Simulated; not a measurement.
# AlGaN2: other elements on the same sites

What happens to the structure of AlGaN2 under N → O? Each swap replaces an element on all its sites; cell and atoms are relaxed again.

Method: DFT LDA, scalar-relativistic, plane waves, PAW.

2 further runs of the same task are left out: 2 set aside as unsound or not needed.

### Step 1. The structure to begin with

Symmetry: P3m1, No. 156, trigonal system. The conventional cell has a = 3.119 Å, b = 3.119 Å, c = 5.052 Å, α = 90.00°, β = 90.00°, γ = 120.00°. Around Al (site symmetry 3m) lie 4 N at 1.88 to 1.89 Å. Ga (site symmetry 3m) has 4 N at 1.92 to 1.94 Å as nearest neighbours. Around N (site symmetry 3m) lie 3 Al at 1.89 Å and 1 Ga at 1.94 Å. N (site symmetry 3m) has 1 Al at 1.88 Å and 3 Ga at 1.92 Å as nearest neighbours.

As a file:

```
Al Ga N
1.0
     3.11940    0.00000    0.00000
    -1.55970    2.70148    0.00000
     0.00000    0.00000    5.05209
Al Ga N
1 1 2
Direct
  0.00000 0.00000 0.99952
  0.66667 0.33333 0.49720
  0.66667 0.33333 0.11284
  0.00000 0.00000 0.62684
```

It goes back to an entry of the Materials Project, which need not be the stable form.

It is the result of an earlier relaxation at this level (volume 10.64 Å³/atom; gap on the mesh: 3.09 eV).

### Step 2. N → O: the starting cell

The start of AlGaO2: fractional positions of relaxed AlGaN2, cell scaled by 0.983, a guess from tabulated radii.

### Step 3. Quick check of gap, pressure and forces (AlGaO2)

Contents of input.yaml:

```yaml
crystal:
  lattice:
    - [3.0678410057, 0.0, 0.0]
    - [-1.5339205028, 2.6568282457, 0.0]
    - [0.0, 0.0, 4.9685859906]
  atoms:
    - { symbol: Al, position: [0.0, 0.0, 0.9995151829] }
    - { symbol: Ga, position: [0.6666666667, 0.3333333333, 0.4972036904] }
    - { symbol: O, position: [0.6666666667, 0.3333333333, 0.1128429995] }
    - { symbol: O, position: [0.0, 0.0, 0.6268381373] }
basis:
  ecutwfc: 420
kpoints:
  mp_grid: { grid: [6, 6, 4] }
hamiltonian:
  xc: lda
scf:
  occupations: { method: gaussian, width: 0.1 }
output:
  forces: true
  stress: true
  eigenvalues: true
```

On the command line:

```
$ dft run input.yaml --threads 1 --pin off --max-ram 2560MiB --backend cpu --events-out ev --progress --plain --runs-dir out
```

The log of the run (excerpt; [...] marks lines left out):

```text
[...]
SCF converged after 7 iterations
Free energy (F): -5329.928469 eV
[...]
E sigma→0 (E₀):  -5329.926109 eV
Entropy (-TS):   -0.004720 eV (-1.180 meV/atom)
Fermi energy:    13.608740 eV
[...]
--- Forces (eV/Å), atoms counted from 1 ---
  atom   1  Al     0.00000000    -0.00000000    -0.37536028
  atom   2  Ga     0.00000000     0.00000000    -0.19255189
  atom   3  O     -0.00000000    -0.00000000    -1.69826116
  atom   4  O     -0.00000000    -0.00000000     2.26617182
[...]
--- Stress (GPa, compression-positive) ---
       30.915740       0.000000      -0.000000
        0.000000      30.915740       0.000000
       -0.000000       0.000000      45.261786
  P = ⅓ Tr σ = 35.6978 GPa (356.978 kbar)
--- Band table (eV; the first three rows and the last of 24) ---
  k-point 0: bands = ["-10.8976", "-9.7960", "-4.0731", "-4.0731", "-3.7279", "-3.7053", "-3.7053", "1.0666", "5.2413", "5.2413", "6.2715", "6.5320", "6.5320", "8.9286", "13.2552", "16.4373", "20.1174", "20.1174"]
[...]
```

Run time: 2.1 s. Hardware: 1 thread of Arm Neoverse V2, shared host; peak memory 0.29 GiB.

Read-out: pressure 35.7 GPa, largest force 2.27 eV/Å, gap on this mesh none (metal). With stress or forces this large, a rough relaxation on a coarse mesh goes ahead of the careful one.

### Step 4. Coarse relaxation (AlGaO2)

Edit input.yaml of step 3 so:

```diff
@@ -22 +22,6 @@
   eigenvalues: true
+relax:
+  adjacent_minimum: "off"
+  f_tol: 0.05
+  max_steps: 60
+  cell: { stress_tol: 0.5 }
```

On the command line:

```
$ dft run input.yaml --threads 1 --pin off --max-ram 2560MiB --backend cpu --events-out ev --progress --plain --runs-dir out
```

The log of the run:

```text
Warning: RAYON_NUM_THREADS=1 ignored (pool sized by the plan → 1); use --threads N
Engine: dft, aarch64-unknown-linux-gnu
Pseudopotentials: kind: paw
Pseudopotential: Al, paw, valence charge 3, recommended cutoff 420 eV (normal), Al.paw
Pseudopotential: Ga, paw, valence charge 13, recommended cutoff 420 eV (normal), Ga.paw
Pseudopotential: O, paw, valence charge 6, recommended cutoff 420 eV (normal), O.paw
Functional definition: SPW92
  exchange = slater_x
  correlation = pw_c
Crystal: 4 atoms, lattice volume = 40.498 Å³
Basis set: ecut = 420 eV, 785 PW (Γ)
Bands: 18, of which v1, the nominal top of the filled ones, is band 14 counted from 1 (13 counted from 0)
Symmetry: 6 space group operations
Space group: P3m1 (ITA 156), of the structure as read, at distance tolerance 3.4e-5 Å
k-points: 24 of 144 (time reversal used)
Non-local potential: Al, projectors of the file, l = 0: 2, l = 1: 2, l = 2: 1
Non-local potential: Ga, projectors of the file, l = 0: 2, l = 1: 2, l = 2: 3, l = 3: 1
Non-local potential: O, projectors of the file, l = 0: 2, l = 1: 2, l = 2: 1
PAW form: soft (Blöchl's): semilocal exchange-correlation on the pseudo side does not see the compensation charge
PAW frozen core: Al, regenerated for the run's functional, and the local potential with it (the file was generated under x = pbe(κ = 0.804, μ = 0.2195149727645171), c = pbe(β = 0.06672455060314922))
PAW frozen core: Ga, regenerated for the run's functional, and the local potential with it (the file was generated under x = pbe(κ = 0.804, μ = 0.2195149727645171), c = pbe(β = 0.06672455060314922))
PAW frozen core: O, regenerated for the run's functional, and the local potential with it (the file was generated under x = pbe(κ = 0.804, μ = 0.2195149727645171), c = pbe(β = 0.06672455060314922))
PAW one-centre angular grid: Al, 110 points (default); XC on 64 Gauss nodes
PAW one-centre angular grid: Ga, 590 points (default); XC on 64 Gauss nodes
PAW one-centre angular grid: O, 110 points (default); XC on 64 Gauss nodes
Initial density: superposition of atomic densities (neutral atoms: chi_scale 0, normalization atom), corrected by the library's trained network
Initial wavefunctions: pseudopotential atomic-orbital guess
Functional: x = slater, c = lda
SCF iter   1: F=—  HF=-5329.975985 eV  |F-HF|=—  |Δ(HF+E_count)|=         —  Δρ=2.10e-2  dr2=1.76e-1  ethr=1.77e-3  ⟨swp⟩=5.1  Hψ=2078  notcnv=0
preconditioner: auto → none  [insulator: Δε(μ)=0.122 eV  Ē_g=16.543 eV  σ=0.100 eV  W_gap=0.61  n_scr=10 (ndim 8)  ℏωp=30.9 eV  f_vac=0.000  D(μ)=0.94/eV (n_scr^D=2)  ε∞_Penn≈4.5]
SCF iter   2: F=—  HF=-5329.933010 eV  |F-HF|=—  |Δ(HF+E_count)|=   4.30e-2  Δρ=4.83e-3  dr2=1.72e-2  ethr=6.29e-4  ⟨swp⟩=2.3  Hψ=827  notcnv=0  defer=2
SCF iter   3: F=—  HF=-5329.929511 eV  |F-HF|=—  |Δ(HF+E_count)|=   3.50e-3  Δρ=2.65e-3  dr2=4.04e-3  ethr=6.14e-5  ⟨swp⟩=2.0  Hψ=605  notcnv=0  defer=2
SCF iter   4: F=—  HF=-5329.928532 eV  |F-HF|=—  |Δ(HF+E_count)|=   9.79e-4  Δρ=1.08e-3  dr2=2.16e-4  ethr=1.44e-5  ⟨swp⟩=2.2  Hψ=576  notcnv=0  defer=2
SCF iter   5: F=—  HF=-5329.928468 eV  |F-HF|=—  |Δ(HF+E_count)|=   6.37e-5  Δρ=1.28e-4  dr2=2.63e-6  ethr=7.72e-7  ⟨swp⟩=2.2  Hψ=729  notcnv=0  defer=2
SCF iter   6: F=—  HF=-5329.928469 eV  |F-HF|=—  |Δ(HF+E_count)|=   5.36e-7  Δρ=1.46e-5  dr2=6.83e-8  ethr=3.57e-10  ⟨swp⟩=3.5  Hψ=1874  notcnv=0
SCF iter   7: F=-5329.928469 eV  HF=-5329.928469 eV  |F-HF|=3.59e-9  |Δ(HF+E_count)|=   8.03e-9  Δρ=3.50e-6  dr2=2.65e-9  ethr=2.44e-10  ⟨swp⟩=2.3  Hψ=1591  notcnv=0
SCF 1 converged in 7 iterations: F = -5329.928469 eV  dr2 = 2.65e-9
relax step   1: F+E_penalty+E_count = -5329.92846860 eV  Δ(F+E_penalty+E_count) = +0.000e0 eV  max|allowed force component| = 2.266e0 eV/Å  Δτ_max = 0.0000 Å  P = +35.698 GPa  Ω = 40.498 Å³  (7 SCF iters, dr2 threshold 1.00e-7 eV, accepted)
Crystal: 4 atoms, lattice volume = 43.685 Å³
Basis set: ecut = 420 eV, 869 PW (Γ)
Initial density: handed on by an earlier stage of this run
Initial wavefunctions: those handed on with the density
iter 1 solved again at ethr=6.09e-4 eV; its pass at ethr=3.10e-3 eV (dr2=1.71e-1 eV) is discarded
SCF iter   1: F=—  HF=-5330.752610 eV  |F-HF|=—  |Δ(HF+E_count)|=         —  Δρ=1.67e-2  dr2=1.71e-1  ethr=6.09e-4  ⟨swp⟩=1.0  Hψ=2660  notcnv=0
preconditioner: auto → none  [insulator: Δε(μ)=0.104 eV  Ē_g=15.958 eV  σ=0.100 eV  W_gap=0.54  n_scr=10 (ndim 8)  ℏωp=29.7 eV  f_vac=0.000  D(μ)=1.33/eV (n_scr^D=8)  ε∞_Penn≈4.5]
SCF iter   2: F=—  HF=-5330.716971 eV  |F-HF|=—  |Δ(HF+E_count)|=   3.56e-2  Δρ=5.97e-3  dr2=3.21e-2  ethr=6.09e-4  ⟨swp⟩=2.3  Hψ=690  notcnv=0
SCF iter   3: F=—  HF=-5330.709760 eV  |F-HF|=—  |Δ(HF+E_count)|=   7.21e-3  Δρ=3.35e-3  dr2=3.51e-3  ethr=1.15e-4  ⟨swp⟩=2.0  Hψ=644  notcnv=0
SCF iter   4: F=—  HF=-5330.709096 eV  |F-HF|=—  |Δ(HF+E_count)|=   6.64e-4  Δρ=1.04e-3  dr2=2.13e-4  ethr=1.25e-5  ⟨swp⟩=1.2  Hψ=452  notcnv=0
SCF iter   5: F=—  HF=-5330.709075 eV  |F-HF|=—  |Δ(HF+E_count)|=   2.10e-5  Δρ=1.30e-4  dr2=4.10e-6  ethr=7.59e-7  ⟨swp⟩=2.2  Hψ=736  notcnv=0
SCF iter   6: F=-5330.709074 eV  HF=-5330.709075 eV  |F-HF|=2.89e-7  |Δ(HF+E_count)|=   1.66e-7  Δρ=3.23e-5  dr2=2.02e-7  ethr=1.43e-9  ⟨swp⟩=7.1  Hψ=2420  notcnv=0
SCF 2 converged in 6 iterations: F = -5330.709074 eV  dr2 = 2.02e-7
relax step   2: F+E_penalty+E_count = -5330.70907446 eV  Δ(F+E_penalty+E_count) = -7.806e-1 eV  max|allowed force component| = 2.736e0 eV/Å  Δτ_max = 0.0552 Å  P = +17.668 GPa  Ω = 43.685 Å³  energy of the carried Pulay correction = -1.639e-2 eV  (6 SCF iters, dr2 threshold 4.00e-7 eV, accepted)
Crystal: 4 atoms, lattice volume = 47.082 Å³
Basis set: ecut = 420 eV, 895 PW (Γ)
iter 1 solved again at ethr=9.58e-4 eV; its pass at ethr=3.10e-3 eV (dr2=2.68e-1 eV) is discarded
SCF iter   1: F=—  HF=-5331.673696 eV  |F-HF|=—  |Δ(HF+E_count)|=         —  Δρ=2.00e-2  dr2=2.68e-1  ethr=9.58e-4  ⟨swp⟩=1.0  Hψ=3035  notcnv=0
preconditioner: auto → Kerker (q_TF=auto, 2.502 Å⁻¹)  [metal: Δε(μ)=0.044 eV  Ē_g=15.432 eV  σ=0.100 eV  W_gap=0.24  n_scr=10 (ndim 8)  ℏωp=28.6 eV  f_vac=0.000  D(μ)=0.72/eV (n_scr^D=2)]
SCF iter   2: F=—  HF=-5331.633047 eV  |F-HF|=—  |Δ(HF+E_count)|=   4.06e-2  Δρ=1.09e-2  dr2=1.22e-1  ethr=9.58e-4  ⟨swp⟩=1.9  Hψ=489  notcnv=0
SCF iter   3: F=—  HF=-5331.606408 eV  |F-HF|=—  |Δ(HF+E_count)|=   2.66e-2  Δρ=2.77e-3  dr2=6.26e-3  ethr=4.36e-4  ⟨swp⟩=2.9  Hψ=789  notcnv=0
SCF iter   4: F=—  HF=-5331.605441 eV  |F-HF|=—  |Δ(HF+E_count)|=   9.67e-4  Δρ=2.39e-3  dr2=2.78e-3  ethr=2.24e-5  ⟨swp⟩=2.2  Hψ=888  notcnv=0
SCF iter   5: F=—  HF=-5331.604081 eV  |F-HF|=—  |Δ(HF+E_count)|=   1.36e-3  Δρ=5.53e-4  dr2=1.78e-4  ethr=9.94e-6  ⟨swp⟩=2.0  Hψ=750  notcnv=0  defer=1
SCF iter   6: F=—  HF=-5331.604051 eV  |F-HF|=—  |Δ(HF+E_count)|=   3.01e-5  Δρ=1.98e-4  dr2=1.64e-5  ethr=6.37e-7  ⟨swp⟩=2.0  Hψ=743  notcnv=0  defer=1
SCF iter   7: F=—  HF=-5331.604050 eV  |F-HF|=—  |Δ(HF+E_count)|=   1.28e-6  Δρ=1.62e-4  dr2=9.45e-6  ethr=5.85e-8  ⟨swp⟩=2.0  Hψ=762  notcnv=0  defer=1
SCF iter   8: F=-5331.604047 eV  HF=-5331.604048 eV  |F-HF|=1.33e-7  |Δ(HF+E_count)|=   2.29e-6  Δρ=2.74e-5  dr2=3.68e-7  ethr=1.43e-9  ⟨swp⟩=5.2  Hψ=2440  notcnv=0
SCF 3 converged in 8 iterations: F = -5331.604047 eV  dr2 = 3.68e-7
relax step   3: F+E_penalty+E_count = -5331.60404745 eV  Δ(F+E_penalty+E_count) = -8.950e-1 eV  max|allowed force component| = 2.880e0 eV/Å  Δτ_max = 0.1068 Å  P = +2.776 GPa  Ω = 47.082 Å³  energy of the carried Pulay correction = -3.256e-2 eV  (8 SCF iters, dr2 threshold 4.00e-7 eV, accepted)
[... from here on, the SCF cycles and remarks between the steps are left out ...]
relax step   4: F+E_penalty+E_count = -5332.45631278 eV  Δ(F+E_penalty+E_count) = -8.523e-1 eV  max|allowed force component| = 1.415e0 eV/Å  Δτ_max = 0.1530 Å  P = -5.252 GPa  Ω = 49.089 Å³  energy of the carried Pulay correction = -4.154e-2 eV  (6 SCF iters, dr2 threshold 4.00e-7 eV, accepted)
relax step   5: F+E_penalty+E_count = -5332.78910035 eV  Δ(F+E_penalty+E_count) = -3.328e-1 eV  max|allowed force component| = 9.439e-1 eV/Å  Δτ_max = 0.1209 Å  P = -3.860 GPa  Ω = 49.153 Å³  energy of the carried Pulay correction = -4.182e-2 eV  (6 SCF iters, dr2 threshold 4.00e-7 eV, accepted)
relax step   6: F+E_penalty+E_count = -5332.86293616 eV  Δ(F+E_penalty+E_count) = -7.384e-2 eV  max|allowed force component| = 5.338e-1 eV/Å  Δτ_max = 0.0147 Å  P = -2.823 GPa  Ω = 48.452 Å³  energy of the carried Pulay correction = -3.873e-2 eV  (6 SCF iters, dr2 threshold 4.00e-7 eV, accepted)
relax step   7: F+E_penalty+E_count = -5332.89013859 eV  Δ(F+E_penalty+E_count) = -2.720e-2 eV  max|allowed force component| = 1.437e-1 eV/Å  Δτ_max = 0.0356 Å  P = +0.817 GPa  Ω = 47.413 Å³  energy of the carried Pulay correction = -3.406e-2 eV  (6 SCF iters, dr2 threshold 4.00e-7 eV, accepted)
relax step   8: F+E_penalty+E_count = -5332.89056186 eV  Δ(F+E_penalty+E_count) = -4.233e-4 eV  max|allowed force component| = 5.342e-3 eV/Å  Δτ_max = 0.0048 Å  P = -0.014 GPa  Ω = 47.560 Å³  energy of the carried Pulay correction = -3.473e-2 eV  (6 SCF iters, dr2 threshold 4.00e-7 eV, accepted)
relax step   9: F+E_penalty+E_count = -5333.17464797 eV  Δ(F+E_penalty+E_count) = -2.841e-1 eV  max|allowed force component| = 1.477e-1 eV/Å  Δτ_max = 0.0000 Å  P = +5.824 GPa  Ω = 47.560 Å³  stress off target by 1.34e1 GPa  SCF on the basis re-selected at this cell (its energy is not comparable with the rows above)  (7 SCF iters)
relax step  10: F+E_penalty+E_count = -5333.29550508 eV  Δ(F+E_penalty+E_count) = -1.209e-1 eV  max|allowed force component| = 1.966e-1 eV/Å  Δτ_max = 0.0449 Å  P = +2.968 GPa  Ω = 49.313 Å³  energy of the carried Pulay correction = -8.931e-3 eV  (6 SCF iters, dr2 threshold 4.00e-7 eV, accepted)
relax step  11: F+E_penalty+E_count = -5333.34576350 eV  Δ(F+E_penalty+E_count) = -5.026e-2 eV  max|allowed force component| = 8.825e-2 eV/Å  Δτ_max = 0.0309 Å  P = +0.860 GPa  Ω = 50.955 Å³  energy of the carried Pulay correction = -1.955e-2 eV  (7 SCF iters, dr2 threshold 4.00e-7 eV, accepted)
relax step  12: F+E_penalty+E_count = -5333.34251873 eV  Δ(F+E_penalty+E_count) = +3.245e-3 eV  max|allowed force component| = 7.244e-2 eV/Å  Δτ_max = 0.0249 Å  P = -0.399 GPa  Ω = 52.196 Å³  energy of the carried Pulay correction = -2.925e-2 eV  (6 SCF iters, dr2 threshold 4.00e-7 eV, accepted)
relax step  13: F+E_penalty+E_count = -5333.34737095 eV  Δ(F+E_penalty+E_count) = -4.852e-3 eV  max|allowed force component| = 6.841e-3 eV/Å  Δτ_max = 0.0089 Å  P = +0.032 GPa  Ω = 51.775 Å³  energy of the carried Pulay correction = -2.579e-2 eV  (6 SCF iters, dr2 threshold 4.00e-7 eV, accepted)
relax step  14: F+E_penalty+E_count = -5333.39414742 eV  Δ(F+E_penalty+E_count) = -4.678e-2 eV  max|allowed force component| = 1.396e-2 eV/Å  Δτ_max = 0.0000 Å  P = +0.559 GPa  Ω = 51.775 Å³  stress off target by 1.89e0 GPa  SCF on the basis re-selected at this cell (its energy is not comparable with the rows above)  (7 SCF iters)
relax step  15: F+E_penalty+E_count = -5333.39775316 eV  Δ(F+E_penalty+E_count) = -3.606e-3 eV  max|allowed force component| = 5.285e-2 eV/Å  Δτ_max = 0.0191 Å  P = +0.143 GPa  Ω = 52.593 Å³  energy of the carried Pulay correction = -3.559e-3 eV  (6 SCF iters, dr2 threshold 4.00e-7 eV, accepted)
relax step  16: F+E_penalty+E_count = -5333.39662093 eV  Δ(F+E_penalty+E_count) = +1.132e-3 eV  max|allowed force component| = 2.747e-2 eV/Å  Δτ_max = 0.0101 Å  P = +0.017 GPa  Ω = 52.986 Å³  energy of the carried Pulay correction = -5.413e-3 eV  (6 SCF iters, dr2 threshold 4.00e-7 eV, accepted)
iter 1 solved again at ethr=1.21e-7 eV; its pass at ethr=3.10e-3 eV (dr2=3.38e-5 eV) is discarded
SCF iter   1: F=—  HF=-5333.403363 eV  |F-HF|=—  |Δ(HF+E_count)|=         —  Δρ=4.53e-4  dr2=9.24e-6  ethr=1.21e-7  ⟨swp⟩=3.0  Hψ=3420  notcnv=0
preconditioner: auto → none  [insulator: Δε(μ)=0.257 eV  Ē_g=15.486 eV  σ=0.100 eV  W_gap=0.57  n_scr=10 (ndim 8)  ℏωp=27.0 eV  f_vac=0.049  D(μ)=0.22/eV (n_scr^D=0)  ε∞_Penn≈4.0]
SCF iter   2: F=—  HF=-5333.403404 eV  |F-HF|=—  |Δ(HF+E_count)|=   4.13e-5  Δρ=2.20e-4  dr2=3.41e-6  ethr=3.30e-8  ⟨swp⟩=2.0  Hψ=711  notcnv=0
SCF iter   3: F=—  HF=-5333.403410 eV  |F-HF|=—  |Δ(HF+E_count)|=   6.04e-6  Δρ=1.08e-4  dr2=1.34e-6  ethr=1.22e-8  ⟨swp⟩=2.0  Hψ=596  notcnv=0
SCF iter   4: F=—  HF=-5333.403413 eV  |F-HF|=—  |Δ(HF+E_count)|=   2.74e-6  Δρ=2.57e-5  dr2=3.50e-7  ethr=4.78e-9  ⟨swp⟩=2.1  Hψ=748  notcnv=0
SCF iter   5: F=-5333.403413 eV  HF=-5333.403413 eV  |F-HF|=9.67e-9  |Δ(HF+E_count)|=   3.72e-8  Δρ=6.33e-6  dr2=3.43e-9  ethr=1.43e-11  ⟨swp⟩=4.0  Hψ=1876  notcnv=0
SCF 17 converged in 5 iterations: F = -5333.403413 eV  dr2 = 3.43e-9
relax step  17: F+E_penalty+E_count = -5333.40341299 eV  Δ(F+E_penalty+E_count) = -6.792e-3 eV  max|allowed force component| = 2.674e-2 eV/Å  Δτ_max = 0.0000 Å  P = +0.063 GPa  Ω = 52.986 Å³  stress off target by 2.66e-1 GPa  SCF on the basis re-selected at this cell (its energy is not comparable with the rows above)  (5 SCF iters)
basis re-selected at this cell: Δ(F+E_penalty+E_count) = -6.792e-3 eV, ΔP = +0.045 GPa vs the last step (what re-selecting the basis moved, of the pressure what is left beyond the Pulay correction that the steps carried, after the strain that the cell walked since its last selection, with what the two solves' SCF thresholds leave and, on support functions, any second-order correction that the steps lacked; it is no measure of the basis error at this ecutwfc). The dense FFT grid was sized anew with the basis: this SCF ran on 20×20×48 points, the steps before it on 20×20×45, so part of this shift can come from that change (see relax.cell in the input reference). This SCF's stress stands 2.66e-1 GPa from its target on what of the cell is left free (relax.cell.stress_tol is 5.00e-1 GPa) and its largest allowed force component is 2.67e-2 eV/Å (relax.f_tol is 5.00e-2 eV/Å): within both
SCF converged after 5 iterations
Free energy (F): -5333.403413 eV
Harris-Foulkes:  -5333.403413 eV  (|F-HF|=9.67e-9)
Internal energy: -5333.402325 eV  (E = F + TS)
E sigma→0 (E₀):  -5333.402869 eV
Entropy (-TS):   -0.001088 eV (-0.272 meV/atom)
Fermi energy:    8.174982 eV
--- Per-component energies (eV) ---
  E_band       = -92.635886
  E_kinetic    = 493.660191
  E_local      = -3228.872078  (includes V_loc(G=0)·N_el)
  E_nonlocal   = 535.960535
  E_hartree    = 1435.533967
  E_xc         = -254.821332
  E_vxc        = -276.250116  (∫ρ·V_xc dr)
  E_paw        = -2648.946064  (= ΣΔE_a)
  E_vpaw       = -488.207208  (= ΣTr[D̂ρ^β])
  E_aug_tail   = 0.004932  (compensation charges beyond the density's cutoff)
  E_ewald      = -1667.900515
  E_core_change = 1.978039  (= ΣΔE_core)
  E_smearing   = -0.001088  (= −TS)
  E_closure    = -0.000000  (closes the sum)
  Σ components = -5333.403413   (vs F -5333.403413, Δ=0.00e0)
--- Forces (eV/Å), atoms counted from 1 ---
  atom   1  Al     0.00000000     0.00000000    -0.02361585
  atom   2  Ga    -0.00000000    -0.00000000     0.00279056
  atom   3  O      0.00000000     0.00000000     0.02672723
  atom   4  O     -0.00000000    -0.00000000    -0.00593753
  max |Σ_I F_I| component: 3.56e-5 eV/Å
--- Stress (GPa, compression-positive) ---
       -0.039144       0.000000       0.000000
        0.000000      -0.039144       0.000000
        0.000000       0.000000       0.265882
  P = ⅓ Tr σ = 0.0625 GPa (0.625 kbar)
--- Band table (eV; the first three rows and the last of 24) ---
  k-point 0: bands = ["-14.4700", "-12.0998", "-6.8273", "-6.8273", "-6.8173", "-6.6350", "-6.6350", "-1.4502", "1.1036", "1.1036", "1.3827", "3.8281", "4.5446", "4.5446", "9.0685", "10.3926", "15.7241", "15.9914"]
  k-point 1: bands = ["-14.4688", "-12.1028", "-6.8273", "-6.8273", "-6.8183", "-6.6350", "-6.6350", "-1.3316", "1.0182", "1.1039", "1.1039", "4.2820", "4.5444", "4.5444", "8.4192", "11.0019", "14.4808", "17.2287"]
  k-point 2: bands = ["-14.4676", "-12.1058", "-6.8273", "-6.8273", "-6.8193", "-6.6350", "-6.6350", "-1.1880", "0.6835", "1.1045", "1.1045", "4.5445", "4.5445", "4.7325", "7.8898", "11.5037", "13.8472", "17.2233"]
  k-point 23: bands = ["-13.3560", "-11.3653", "-6.7728", "-6.7241", "-6.7199", "-6.6265", "-6.5267", "-1.3951", "-1.3517", "0.5693", "1.8533", "2.0177", "2.5049", "7.9353", "9.4714", "10.8497", "12.0760", "14.1434"]
--- Relaxed structure (14 steps of the walk, 14 accepted, 3 SCFs on fresh bases) ---
  F+E_penalty+E_count = -5333.40341299 eV   max|allowed force component| = 2.674e-2 eV/Å   (the final SCF, on the basis selected at the relaxed cell)
  cell:  # Å, volume = 52.9861 Å³
    - [2.9798009286376606, -2.803922536220278e-11, -1.3764283462179274e-33]
    - [-1.489900464294548, 2.580583302434695, 1.0855548112010768e-33]
    - [-2.229223282877156e-33, 7.430744276257187e-34, 6.890602099070489]
  atoms:
    - { symbol: Al, position: [-2.7755575615628914e-17, -9.061227180659002e-35, 0.9620731766612168] }
    - { symbol: Ga, position: [0.6666666666666666, 0.33333333333333326, 0.5264385493615953] }
    - { symbol: O, position: [0.6666666666666666, 0.33333333333333326, 0.03491417370028623] }
    - { symbol: O, position: [-2.7755575615628914e-17, -8.396737183909704e-34, 0.7129741103769023] }
```

Run time: 44 s. Hardware: 1 thread of Arm Neoverse V2, shared host; peak memory 0.32 GiB.

Relaxation path:

```csv
step,E - E(step 1) (eV/cell),largest force component (eV/Å),pressure (GPa),volume (Å³)
1,0.0000,2.2662,35.70,40.50
2,-0.7806,2.7357,17.67,43.69
3,-1.6756,2.8801,2.78,47.08
4,-2.5278,1.4149,-5.25,49.09
5,-2.8606,0.9439,-3.86,49.15
6,-2.9345,0.5338,-2.82,48.45
7,-2.9617,0.1437,0.82,47.41
8,-2.9621,0.0053,-0.01,47.56
9,-3.2462,0.1477,5.82,47.56
10,-3.3670,0.1966,2.97,49.31
11,-3.4173,0.0882,0.86,50.96
12,-3.4140,0.0724,-0.40,52.20
13,-3.4189,0.0068,0.03,51.78
14,-3.4657,0.0140,0.56,51.78
15,-3.4693,0.0529,0.14,52.59
16,-3.4682,0.0275,0.02,52.99
17,-3.4749,0.0267,0.06,52.99
```

Step 1 is the start. Steps 9, 14, 17 each repeat the geometry before them on a plane-wave basis chosen anew, so the energy can jump there without any move. The walk judges its steps with a correction for the finite basis (Pulay term) that this column leaves out, so accepted steps can climb here and lower ones be refused.

|  | before | after | change |
| --- | --- | --- | --- |
| a (Å) | 3.068 | 2.980 | -2.9 % |
| b (Å) | 3.068 | 2.980 | -2.9 % |
| c (Å) | 4.969 | 6.891 | +38.7 % |
| volume (Å³/atom) | 10.12 | 13.25 | +30.8 % |
| shortest distance (Å) | 1.852 | 1.716 | -7.3 % |
| space group (0.01 Å) | P3m1 | P3m1 | same |

The run keeps the 6 symmetry operations of the start, so it could not have lowered the symmetry.

[end of part 1 of 2]
